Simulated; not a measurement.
# ZrH₄ (singlet): trial inputs and their diagnosis

2 inputs are run for ZrH₄ (singlet) as typed; the log has to tell whether the result can be used and what must change.

Method: the settings change from run to run; program: unnamed code, Gaussian basis.

20 further runs of the same task are left out: 11 for a known fault of the program, 3 that didn't finish, 6 set aside as unsound or not needed. Runs told in other sessions of the task aren't counted.

## (1) The geometry

The geometry is a PBE0/def2-TZVP stationary point (not a proven minimum). No spin-orbit coupling is included. Elements past krypton take def2 core potentials.

5 atoms, charge 0, spin multiplicity 1.

Atoms are counted from 1 here; the program's logs count them from 0.

Bond lengths: Zr1–H2 1.844 Å, Zr1–H3 1.844 Å, Zr1–H4 1.844 Å, Zr1–H5 1.844 Å. Angles: H2–Zr1–H3 109.5°, H2–Zr1–H4 109.5°, H2–Zr1–H5 109.5°, H3–Zr1–H4 109.5°, H3–Zr1–H5 109.5°, H4–Zr1–H5 109.5°.

As a file:

```mol
H4Zr
  3D, bonds by distance, orders not assigned

  5  4  0  0  0  0  0  0  0  0999 V2000
    0.0000    0.0000    0.0000 Zr  0  0
    1.0630    1.0663    1.0643 H   0  0
   -1.0668   -1.0621    1.0647 H   0  0
   -1.0623    1.0628   -1.0685 H   0  0
    1.0661   -1.0670   -1.0605 H   0  0
  1  2  8  0
  1  3  8  0
  1  4  8  0
  1  5  8  0
M  END
```

## (2) Try 1

Input file in.yaml:

```yaml
crystal:
  periodic: [false, false, false]
  atoms:
    - {symbol: Zr, position_ang: [0.000000, 0.000000, 0.000000]}
    - {symbol: H, position_ang: [1.062984, 1.066304, 1.064342]}
    - {symbol: H, position_ang: [-1.066778, -1.062111, 1.064739]}
    - {symbol: H, position_ang: [-1.062307, 1.062780, -1.068534]}
    - {symbol: H, position_ang: [1.066101, -1.066973, -1.060547]}
basis:
  gaussian: {orbitals: def2-SVPD}
magnetization: {spin_polarized: false}
correlation: {method: ccsd_t, frozen_orbitals: {Zr: 20}}
output: {forces: true}
```

Launch:

```bash
$ dft run in.yaml --threads 1 --pin off --events-out ev --progress --plain --max-ram 2393MiB
```

What it wrote:

```text
Functional definition: HF
  name "HF"
  cite "Fock, Z. Phys. 61, 126 (1930) doi:10.1007/BF01340294"
  parent pbe
  exchange = exact_x
  correlation = 0
Error: "frozen_orbitals" has no count for H
```

It took 0.06 s on 1 thread of Arm Neoverse V1, shared host.

What is wrong: The run was refused. The frozen-orbital counts are incomplete or too large. To mend it, leave frozen_orbitals out, or give each element a count that its core has.

## (3) Try 2

Input file in.yaml:

```yaml
crystal:
  periodic: [false, false, false]
  atoms:
    - {symbol: Zr, position_ang: [0.000000, 0.000000, 0.000000]}
    - {symbol: H, position_ang: [1.062984, 1.066304, 1.064342]}
    - {symbol: H, position_ang: [-1.066778, -1.062111, 1.064739]}
    - {symbol: H, position_ang: [-1.062307, 1.062780, -1.068534]}
    - {symbol: H, position_ang: [1.066101, -1.066973, -1.060547]}
basis:
  gaussian: {orbitals: def2-SVPD}
correlation: {method: fic_mrcisd_q, electrons: outside_noble_gas, active_space: {window: {electrons: 2, orbitals: 2}, states: [{multiplicity: 1, weights: [1, 1, 1, 1, 1, 1, 1, 1, 1, 1, 1, 1, 1, 1, 1, 1, 1, 1, 1, 1, 1, 1, 1, 1, 1, 1, 1, 1, 1, 1]}]}}
```

Launched as before.

What it wrote:

```text
Functional definition: HF
  name "HF"
  cite "Fock, Z. Phys. 61, 126 (1930) doi:10.1007/BF01340294"
  parent pbe
  exchange = exact_x
  correlation = 0
1147 factors; integrals over basis functions are off by at most 1.5e-7 eV
mean field evaluation 1: about -1325.5303 eV, gradient 1.7e1 eV
mean field evaluation 2: about -1325.5306 eV, gradient 1.7e1 eV
mean field evaluation 4: about -1326.9212 eV, gradient 1.3e0 eV
mean field evaluation 8: about -1326.9328 eV, gradient 3.0e-4 eV
mean field -1326.93282179 eV, -48.7638817735 hartree, gradient 1.4e-6 eV, S^2 0.000000; 0 other end points of the search recorded, 0 dependent functions left out
reference -1326.93282179 eV, -48.7638817735 hartree; 8, 8 occupied and 58, 58 virtual orbitals, 1147 factors
Error: 30 states are sought, and the space of determinants holds 3 states of this symmetry and spin
```

It took 0.93 s on 1 thread of Arm Neoverse V1, shared host.

Diagnosis: The run stopped with an error. The list of states asked for (weights, spin or count) can't be met. Cure: mend what the message names.

## (4) Summary

| try | level | ended | cause | time |
| --- | --- | --- | --- | --- |
| 1 | CCSD(T) on RHF/def2-SVPD | refused | the frozen-orbital counts are incomplete or too large | 0.06 s |
| 2 | MRCISD+Q(2,2)/def2-SVPD | stopped by an error | the list of states asked for (weights, spin or count) can't be met | 0.93 s |

1 refused, 1 stopped by an error.
